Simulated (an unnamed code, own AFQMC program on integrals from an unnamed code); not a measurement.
# The germanium atom (singlet): quantum Monte Carlo beside coupled cluster, cc-pVDZ

Aim: compute the germanium atom (singlet) with auxiliary-field quantum Monte Carlo on the same integrals as coupled cluster, and set the energies side by side.

Computed with the unnamed code, Gaussian basis, and an in-house AFQMC program on its integrals; all values are calculated. Level: cc-pVDZ, frozen cores.

Plan: Full CI; PBE (unrestricted); r2SCAN (unrestricted); PBE0 (unrestricted); B3LYP (unrestricted); wB97M-V (unrestricted); B2PLYP (unrestricted); CCSD(T) on RHF; CCSDT(Q) on RHF; Phaseless AFQMC, CISD trial on RHF; Free-projection AFQMC, CID trial on RHF; UHF; CCSD(T) on UHF; CCSDT(Q) on UHF; Phaseless AFQMC, CISD trial on UHF; Phaseless AFQMC, CISD trial on UHF; Free-projection AFQMC, CID trial on UHF.

5 further runs of the same task are left out: 5 that didn't finish.

### Step 1. The atom

A free atom, in its lowest state of this spin that the program finds. No spin-orbit coupling is included. The filled d shell of Ge may be among the frozen orbitals whatever the setting's name suggests; the logs give the count.

1 atom, charge 0, spin multiplicity 1.

### Step 2. Full CI

Contents of in.yaml:

```yaml
crystal:
  periodic: [false, false, false]
  atoms:
    - {symbol: Ge, position_ang: [0.000000, 0.000000, 0.000000]}
basis:
  gaussian: {orbitals: cc-pVDZ}
correlation: {method: fci, electrons: outside_noble_gas}
```

Command:

```
dft run in.yaml --threads 1 --pin off --events-out ev --progress --plain --max-ram 1382MiB
```

The program printed:

```text
Functional definition: HF
  name "HF"
  cite "Fock, Z. Phys. 61, 126 (1930) doi:10.1007/BF01340294"
  parent pbe
  exchange = exact_x
  correlation = 0
242 factors; integrals over basis functions are off by at most 3.4e-8 eV
mean field evaluation 1: about -56469.7772 eV, gradient 3.7e0 eV
mean field evaluation 2: about -56469.7772 eV, gradient 3.7e0 eV
mean field evaluation 4: about -56469.8791 eV, gradient 2.3e-1 eV
mean field evaluation 8: about -56469.8784 eV, gradient 2.3e-4 eV
mean field evaluation 16: about -56469.8784 eV, gradient 6.0e-7 eV
mean field -56469.87835343 eV, -2075.2297528302 hartree, gradient 3.1e-6 eV, S^2 0.000000; 3 other end points of the search recorded, 0 dependent functions left out; unrestricted orbitals would lower it
mean field evaluation 32: about -56470.8483 eV, gradient 2.3e0 eV
unrestricted determinant -56471.17723706 eV, -2075.2774859233 hartree, S^2 1.0240
14 core orbitals not correlated: weight in the atoms' cores, before any rotation towards them, 1.000 or more for the frozen orbitals, at most 0.000 for the correlated occupied ones
reference -56469.87835343 eV, -2075.2297528302 hartree; 2, 2 occupied and 11, 11 virtual orbitals, 242 factors
state -56472.12032430 eV, -2075.3121437402 hartree
Total energy: -56472.12032430 eV, -2075.3121437402 hartree
```

It took 0.96 s on 1 thread of Arm Neoverse V1, shared host.

From the report: 792 determinants, symmetry Ag.

### Step 3. PBE (unrestricted)

Contents of in.yaml:

```yaml
crystal:
  periodic: [false, false, false]
  atoms:
    - {symbol: Ge, position_ang: [0.000000, 0.000000, 0.000000]}
basis:
  gaussian: {orbitals: cc-pVDZ}
magnetization: {spin_polarized: true, initial_magnetization: 0}
hamiltonian: {xc: {name: PBE}}
output: {orbitals: {seedname: orbitals}}
```

Launched as before.

The program printed, cut to the lines that bear on the results:

```text
Functional definition: PBE
  name "PBE"
  cite "Perdew, Burke & Ernzerhof, Phys. Rev. Lett. 77, 3865 (1996) doi:10.1103/PhysRevLett.77.3865"
  parent pbe
[...]
303 factors; their error is unknown
[...]
mean field -56506.11873164 eV, -2076.5615621650 hartree, gradient 1.2e-5 eV, S^2 1.005150; 10 other end points of the search recorded, 0 dependent functions left out
reference -56506.11875349 eV, -2076.5615629677 hartree; 16, 16 occupied and 11, 11 virtual orbitals, 303 factors
Total energy: -56506.11875349 eV, -2076.5615629677 hartree
```

It took 2.4 s on 1 thread of Arm Neoverse V1, shared host.

From the report: ⟨S²⟩ of the determinant 1.005 (pure singlet: 0.00). The determinant is far from a pure spin state, so its energy mixes those of several spin states (harmless only where they are near-degenerate, as at dissociation).

### Step 4. r2SCAN (unrestricted)

Edit in.yaml of step 3 so:

```diff
@@ -7,3 +7,2 @@
 magnetization: {spin_polarized: true, initial_magnetization: 0}
-hamiltonian: {xc: {name: PBE}}
-output: {orbitals: {seedname: orbitals}}
+hamiltonian: {xc: {name: r2SCAN}}
```

Launched as before.

The program printed, cut to the lines that bear on the results:

```text
Functional definition: r2SCAN
  name "r2SCAN"
  cite "Furness, Kaplan, Ning, Perdew & Sun, J. Phys. Chem. Lett. 11, 8208 (2020) doi:10.1021/acs.jpclett.0c02405"
  cite "Furness, Kaplan, Ning, Perdew & Sun, J. Phys. Chem. Lett. 11, 9248 (2020) doi:10.1021/acs.jpclett.0c03077"
  parent r2scan
[...]
303 factors; their error is unknown
[...]
mean field -56514.33713348 eV, -2076.8635828618 hartree, gradient 1.5e-5 eV, S^2 1.011934; 14 other end points of the search recorded, 0 dependent functions left out
reference -56514.33714142 eV, -2076.8635831535 hartree; 16, 16 occupied and 11, 11 virtual orbitals, 303 factors
Total energy: -56514.33714142 eV, -2076.8635831535 hartree
```

It took 9 s on 1 thread of Arm Neoverse V1, shared host.

From the report: ⟨S²⟩ of the determinant 1.012 (pure singlet: 0.00). The determinant is far from a pure spin state, so its energy mixes those of several spin states (harmless only where they are near-degenerate, as at dissociation).

### Step 5. PBE0 (unrestricted)

Edit in.yaml of step 4 so:

```diff
@@ -7,2 +7,3 @@
 magnetization: {spin_polarized: true, initial_magnetization: 0}
-hamiltonian: {xc: {name: r2SCAN}}
+hamiltonian: {xc: {name: PBE0}}
+output: {orbitals: {seedname: orbitals}}
```

Same command.

The program printed, cut to the lines that bear on the results:

```text
Functional definition: PBE0
  name "PBE0"
  cite "Adamo & Barone, J. Chem. Phys. 110, 6158 (1999) doi:10.1063/1.478522"
  cite "Perdew, Burke & Ernzerhof, Phys. Rev. Lett. 77, 3865 (1996) doi:10.1103/PhysRevLett.77.3865"
  parent pbe
[...]
193 factors; integrals over basis functions are off by at most 7.6e-5 eV
[...]
mean field -56507.59153512 eV, -2076.6156866944 hartree, gradient 1.4e-5 eV, S^2 1.007983; 5 other end points of the search recorded, 0 dependent functions left out
reference -56507.59155139 eV, -2076.6156872924 hartree; 16, 16 occupied and 11, 11 virtual orbitals, 193 factors
Total energy: -56507.59155139 eV, -2076.6156872924 hartree
```

Run time: 1.6 s. Hardware: 1 thread of Arm Neoverse V1, shared host.

From the report: ⟨S²⟩ of the determinant 1.008 (pure singlet: 0.00). The determinant is far from a pure spin state, so its energy mixes those of several spin states (harmless only where they are near-degenerate, as at dissociation).

### Step 6. B3LYP (unrestricted)

Edit in.yaml of step 5 so:

```diff
@@ -7,3 +7,2 @@
 magnetization: {spin_polarized: true, initial_magnetization: 0}
-hamiltonian: {xc: {name: PBE0}}
-output: {orbitals: {seedname: orbitals}}
+hamiltonian: {xc: {name: B3LYP}}
```

Launched as before.

The program printed, cut to the lines that bear on the results:

```text
Functional definition: B3LYP
  name "B3LYP"
  cite "Stephens, Devlin, Chabalowski & Frisch, J. Phys. Chem. 98, 11623 (1994) doi:10.1021/j100096a001"
  cite "Becke, Phys. Rev. A 38, 3098 (1988) doi:10.1103/PhysRevA.38.3098"
  cite "Lee, Yang & Parr, Phys. Rev. B 37, 785 (1988) doi:10.1103/PhysRevB.37.785"
  cite "Vosko, Wilk & Nusair, Can. J. Phys. 58, 1200 (1980) doi:10.1139/p80-159"
[...]
193 factors; integrals over basis functions are off by at most 7.6e-5 eV
[...]
mean field -56516.09905613 eV, -2076.9283323250 hartree, gradient 5.4e-6 eV, S^2 1.005317; 6 other end points of the search recorded, 0 dependent functions left out
reference -56516.09919857 eV, -2076.9283375595 hartree; 16, 16 occupied and 11, 11 virtual orbitals, 193 factors
Total energy: -56516.09919857 eV, -2076.9283375595 hartree
```

Run time: 2 s. Hardware: 1 thread of Arm Neoverse V1, shared host.

From the report: ⟨S²⟩ of the determinant 1.005 (pure singlet: 0.00). The determinant is far from a pure spin state, so its energy mixes those of several spin states (harmless only where they are near-degenerate, as at dissociation).

### Step 7. wB97M-V (unrestricted)

Edit in.yaml of step 6 so:

```diff
@@ -7,2 +7,3 @@
 magnetization: {spin_polarized: true, initial_magnetization: 0}
-hamiltonian: {xc: {name: B3LYP}}
+hamiltonian: {xc: {name: wB97M-V}}
+output: {orbitals: {seedname: orbitals}}
```

The command is unchanged.

The program printed, cut to the lines that bear on the results:

```text
Functional definition: wB97M-V
  name "wB97M-V"
  cite "Mardirossian & Head-Gordon, J. Chem. Phys. 144, 214110 (2016) doi:10.1063/1.4952647"
  cite "Becke, J. Chem. Phys. 107, 8554 (1997) doi:10.1063/1.475007"
  cite "Vydrov & Van Voorhis, J. Chem. Phys. 133, 244103 (2010) doi:10.1063/1.3521275"
  # Of w^i u^j: cxij and so on, Table III.
[...]
  gx(w, u) = 1 - cx + cx01*u + cx10*w
  gss(w, u) = css00 + css04*u^4 + css10*w + css20*w^2 + css43*w^4*u^3
  gos(w, u) = cos00 + cos10*w + (cos20 + cos21*u)*w^2 + (cos60 + cos61*u)*w^6
[...]
      + integral(e_c_pw_mod_opposite_spin*gos(b97_w_opposite, b97_u_opposite)) + vv10(b, c)
193 factors; integrals over basis functions are off by at most 7.6e-5 eV
55 factors; integrals over basis functions are off by at most 5.2e-5 eV
[...]
mean field -56511.75331685 eV, -2076.7686293520 hartree, gradient 1.7e-5 eV, S^2 1.005175; 3 other end points of the search recorded, 0 dependent functions left out
reference -56511.75333923 eV, -2076.7686301746 hartree; 16, 16 occupied and 11, 11 virtual orbitals, 193 factors
Total energy: -56511.75333923 eV, -2076.7686301746 hartree
```

Wall time 3.6 s (1 thread of Arm Neoverse V1, shared host).

From the report: ⟨S²⟩ of the determinant 1.005 (pure singlet: 0.00). The determinant is far from a pure spin state, so its energy mixes those of several spin states (harmless only where they are near-degenerate, as at dissociation).

### Step 8. B2PLYP (unrestricted)

Contents of in.yaml:

```yaml
crystal:
  periodic: [false, false, false]
  atoms:
    - {symbol: Ge, position_ang: [0.000000, 0.000000, 0.000000]}
basis:
  gaussian: {orbitals: cc-pVDZ}
magnetization: {spin_polarized: true, initial_magnetization: 0}
hamiltonian: {xc: {name: B2PLYP}}
correlation: {electrons: outside_noble_gas}
```

Launched as before.

The program printed, cut to the lines that bear on the results:

```text
Functional definition: B2PLYP
  name "B2PLYP"
  cite "Grimme, J. Chem. Phys. 124, 034108 (2006) doi:10.1063/1.2148954"
  cite "Becke, Phys. Rev. A 38, 3098 (1988) doi:10.1103/PhysRevA.38.3098"
  cite "Lee, Yang & Parr, Phys. Rev. B 37, 785 (1988) doi:10.1103/PhysRevB.37.785"
[...]
193 factors; integrals over basis functions are off by at most 7.6e-5 eV
[...]
mean field -56503.15734822 eV, -2076.4527333316 hartree, gradient 9.4e-7 eV, S^2 1.010686; 4 other end points of the search recorded, 0 dependent functions left out
14 core orbitals not correlated: weight in the atoms' cores, before any rotation towards them, 1.000 or more for the frozen orbitals, at most 0.000 for the correlated occupied ones
reference -56503.15743911 eV, -2076.4527366715 hartree; 2, 2 occupied and 11, 11 virtual orbitals, 193 factors
second order -1.29541635 eV of doubles, -0.00000000 eV of singles
Total energy: -56503.50720152 eV, -2076.4655902032 hartree
```

Run time: 1.1 s. Hardware: 1 thread of Arm Neoverse V1, shared host.

From the report: ⟨S²⟩ of the determinant 1.011 (pure singlet: 0.00). The determinant is far from a pure spin state, so its energy mixes those of several spin states (harmless only where they are near-degenerate, as at dissociation).

### Step 9. CCSD(T) on RHF

Contents of in.yaml:

```yaml
crystal:
  periodic: [false, false, false]
  atoms:
    - {symbol: Ge, position_ang: [0.000000, 0.000000, 0.000000]}
basis:
  gaussian: {orbitals: cc-pVDZ}
magnetization: {spin_polarized: false}
correlation: {method: ccsd_t, electrons: outside_noble_gas, hamiltonian_folder: ham}
```

The command is unchanged.

The program printed, cut to the lines that bear on the results:

```text
Functional definition: HF
  name "HF"
  cite "Fock, Z. Phys. 61, 126 (1930) doi:10.1007/BF01340294"
  parent pbe
[...]
193 factors; integrals over basis functions are off by at most 7.6e-5 eV
[...]
mean field -56469.87835190 eV, -2075.2297527739 hartree, gradient 2.5e-6 eV, S^2 0.000000; 4 other end points of the search recorded, 0 dependent functions left out; unrestricted orbitals would lower it
[...]
unrestricted determinant -56471.17723216 eV, -2075.2774857433 hartree, S^2 1.0240
14 core orbitals not correlated: weight in the atoms' cores, before any rotation towards them, 1.000 or more for the frozen orbitals, at most 0.000 for the correlated occupied ones
reference -56469.87835190 eV, -2075.2297527739 hartree; 2, 2 occupied and 11, 11 virtual orbitals, 193 factors
second order -1.34892817 eV of doubles, -0.00000000 eV of singles
cycle   1  -1.71552740 eV  change   -3.7e-1 eV  update   6.9e-2
[...]
cycle  11  -2.10394208 eV  change   -2.3e-7 eV  update   4.3e-7
perturbative correction -0.06849540 eV, -0.0025171595 hartree
Total energy: -56472.05078938 eV, -2075.3095883788 hartree
```

It took 0.33 s on 1 thread of Arm Neoverse V1, shared host.

From the report: correlation -2.1724 eV; T1 0.010; largest double amplitude 0.35.

This run also writes the integrals to the folder ham.

### Step 10. CCSDT(Q) on RHF

Edit in.yaml of step 9 so:

```diff
@@ -7,2 +7,2 @@
 magnetization: {spin_polarized: false}
-correlation: {method: ccsd_t, electrons: outside_noble_gas, hamiltonian_folder: ham}
+correlation: {method: ccsdt_q, electrons: outside_noble_gas}
```

Same command.

The program printed, cut to the lines that bear on the results:

```text
Functional definition: HF
  name "HF"
  cite "Fock, Z. Phys. 61, 126 (1930) doi:10.1007/BF01340294"
  parent pbe
[...]
242 factors; integrals over basis functions are off by at most 3.4e-8 eV
[...]
mean field -56469.87835343 eV, -2075.2297528302 hartree, gradient 3.1e-6 eV, S^2 0.000000; 4 other end points of the search recorded, 0 dependent functions left out; unrestricted orbitals would lower it
[...]
unrestricted determinant -56471.17723706 eV, -2075.2774859233 hartree, S^2 1.0240
14 core orbitals not correlated: weight in the atoms' cores, before any rotation towards them, 1.000 or more for the frozen orbitals, at most 0.000 for the correlated occupied ones
reference -56469.87835343 eV, -2075.2297528302 hartree; 2, 2 occupied and 11, 11 virtual orbitals, 242 factors
second order -1.34893818 eV of doubles, -0.00000000 eV of singles
cycle   1  -1.71553694 eV  change   -3.7e-1 eV  update   7.0e-2
[...]
cycle  14  -2.18287150 eV  change   -2.4e-7 eV  update   5.0e-8
perturbative correction -0.03467131 eV, -0.0012741472 hartree
Total energy: -56472.09589624 eV, -2075.3112460254 hartree
```

Run time: 0.45 s. Hardware: 1 thread of Arm Neoverse V1, shared host.

From the report: correlation -2.2175 eV; T1 0.009; largest double amplitude 0.42.

### Step 11. Phaseless AFQMC, CISD trial on RHF

It reads the integrals that the CCSD(T) run on this determinant wrote.

Command:

```
afqmc ham --method phaseless --trial cisd --walkers 200 --populations 1 --least-time 40 --time-step 0.005 --steps-per-block 50 --equilibration-blocks 28 --max-blocks 300 --target-error 0.00024 --factor-cut 1e-05 --seed 1913 --release-times 0.24,0.5,1,1.5 --release-step 0.02 --release-every 4 --taylor-order 6
```

The program printed:

```text
orbitals 13  electrons 2 2  factors 69 of 193
reference energy -2075.22975277 Eh
CCSD correlation -0.07731945 Eh in 11 cycles, weight of the determinant in the CISD state 0.7590
energy of the start -2075.307072 Eh
 block  time / (1/Eh)  mean weight  energy / Eh
     1     0.250  0.9998  -2075.306671
     2     0.500  0.9998  -2075.306627
     3     0.750  0.9998  -2075.306644
     4     1.000  1.0006  -2075.306736
     5     1.250  1.0004  -2075.306802
     6     1.500  1.0000  -2075.307084
     7     1.750  1.0003  -2075.307169
     8     2.000  0.9998  -2075.307322
     9     2.250  0.9998  -2075.307941
    10     2.500  0.9999  -2075.307410
    13     3.250  0.9998  -2075.307732
    17     4.250  0.9996  -2075.308221
    21     5.250  1.0001  -2075.306990
    25     6.250  1.0004  -2075.309648
    29     7.250  1.0000  -2075.307359
    33     8.250  0.9991  -2075.308803
    37     9.250  1.0002  -2075.308132
    41    10.250  1.0006  -2075.309018
    45    11.250  1.0004  -2075.309381
    49    12.250  1.0003  -2075.308214
    53    13.250  0.9997  -2075.309403
    57    14.250  1.0004  -2075.309079
    61    15.250  1.0005  -2075.310391
    65    16.250  0.9999  -2075.310370
    69    17.250  1.0004  -2075.310178
    73    18.250  0.9998  -2075.308613
    77    19.250  1.0002  -2075.311876
    81    20.250  0.9997  -2075.309975
    85    21.250  1.0009  -2075.309928
    89    22.250  1.0001  -2075.311392
    93    23.250  1.0000  -2075.309450
    97    24.250  0.9998  -2075.311609
   101    25.250  1.0004  -2075.310239
   105    26.250  1.0004  -2075.308911
   109    27.250  0.9997  -2075.307591
   113    28.250  1.0002  -2075.311779
   117    29.250  0.9971  -2075.309180
   121    30.250  0.9996  -2075.308920
   125    31.250  1.0007  -2075.308295
   129    32.250  1.0002  -2075.309827
   133    33.250  0.9998  -2075.309673
   137    34.250  1.0011  -2075.310063
   141    35.250  1.0002  -2075.311971
   145    36.250  0.9993  -2075.307759
   149    37.250  1.0005  -2075.310338
   153    38.250  1.0005  -2075.309565
   157    39.250  0.9998  -2075.308193
   161    40.250  0.9997  -2075.310601
   165    41.250  1.0001  -2075.311468
   169    42.250  0.9953  -2075.310950
   173    43.250  0.9999  -2075.311799
   177    44.250  1.0006  -2075.313350
   181    45.250  1.0001  -2075.310424
   185    46.250  1.0000  -2075.310053
blocks merged  error / Eh  count
     1  0.000114  160
     2  0.000150  80
     4  0.000180  40
     8  0.000207  20
    16  0.000239  10
released: time / (1/Eh)  energy / Eh  error  mean overlap
  0.24  -2075.310111  0.000278  0.9979
  0.50  -2075.310129  0.000257  1.0018
  1.00  -2075.310555  0.000241  0.9977
  1.50  -2075.310868  0.000318  1.0017
energy -2075.309932 +/- 0.000207 Eh
```

Energy -56472.0601 ± 0.0056 eV. Caveats: constraint bias not in the error.

### Step 12. Free-projection AFQMC, CID trial on RHF (settings varied)

It reads the integrals that the CCSD(T) run on this determinant wrote.

Command:

```
afqmc ham --method free --trial cid --walkers 100 --time-step 0.01 --max-blocks 30 --target-error 0.00048 --factor-cut 0.0001 --seed 338 --times 0.0,0.4,0.8,1.6,2.4 --taylor-order 6
```

The program printed:

```text
orbitals 13  electrons 2 2  factors 60 of 193
reference energy -2075.22975277 Eh
CCSD correlation -0.07732181 Eh in 11 cycles, weight of the determinant in the CISD state 0.7589
repeat  energy at the last time / Eh  error
    10  -2075.310706  0.000349
    20  -2075.310825  0.000262
    30  -2075.310802  0.000193
time / (1/Eh)  energy / Eh  error  mean overlap
  0.00  -2075.307108  0.000197  1.3157
  0.40  -2075.308459  0.000149  1.3259
  0.80  -2075.309364  0.000207  1.3284
  1.60  -2075.310441  0.000189  1.3343
  2.40  -2075.310802  0.000193  1.3466
energy -2075.310802 +/- 0.000193 Eh
```

Hardware: 1 thread of Arm Neoverse V1, shared host.

Energy -56472.0838 ± 0.0053 eV. Caveats: remainder of the start not in the error.

### Step 13. UHF

Contents of in.yaml:

```yaml
crystal:
  periodic: [false, false, false]
  atoms:
    - {symbol: Ge, position_ang: [0.000000, 0.000000, 0.000000]}
basis:
  gaussian: {orbitals: cc-pVDZ}
magnetization: {spin_polarized: true, initial_magnetization: 0}
hamiltonian: {xc: hf}
output: {orbitals: {seedname: orbitals}}
```

Command:

```
dft run in.yaml --threads 1 --pin off --events-out ev --progress --plain --max-ram 1382MiB
```

The program printed:

```text
Functional definition: HF
  name "HF"
  cite "Fock, Z. Phys. 61, 126 (1930) doi:10.1007/BF01340294"
  parent pbe
  exchange = exact_x
  correlation = 0
193 factors; integrals over basis functions are off by at most 7.6e-5 eV
mean field evaluation 1: about -56469.7772 eV, gradient 2.6e0 eV
mean field evaluation 2: about -56469.7772 eV, gradient 2.6e0 eV
mean field evaluation 4: about -56469.8788 eV, gradient 1.6e-1 eV
mean field evaluation 8: about -56469.8784 eV, gradient 1.7e-4 eV
mean field evaluation 16: about -56471.1628 eV, gradient 6.9e-1 eV
mean field evaluation 32: about -56469.8789 eV, gradient 3.2e-5 eV
mean field evaluation 64: about -56471.1767 eV, gradient 2.6e-1 eV
mean field -56471.17723216 eV, -2075.2774857433 hartree, gradient 1.0e-5 eV, S^2 1.024003; 5 other end points of the search recorded, 0 dependent functions left out
reference -56471.17723216 eV, -2075.2774857433 hartree; 16, 16 occupied and 11, 11 virtual orbitals, 193 factors
Total energy: -56471.17723216 eV, -2075.2774857433 hartree
```

Run time: 0.33 s. Hardware: 1 thread of Arm Neoverse V1, shared host.

From the report: ⟨S²⟩ of the determinant 1.024 (pure singlet: 0.00). The determinant is far from a pure spin state, so its energy mixes those of several spin states (harmless only where they are near-degenerate, as at dissociation).

(Part 1 of 2 ends here.)
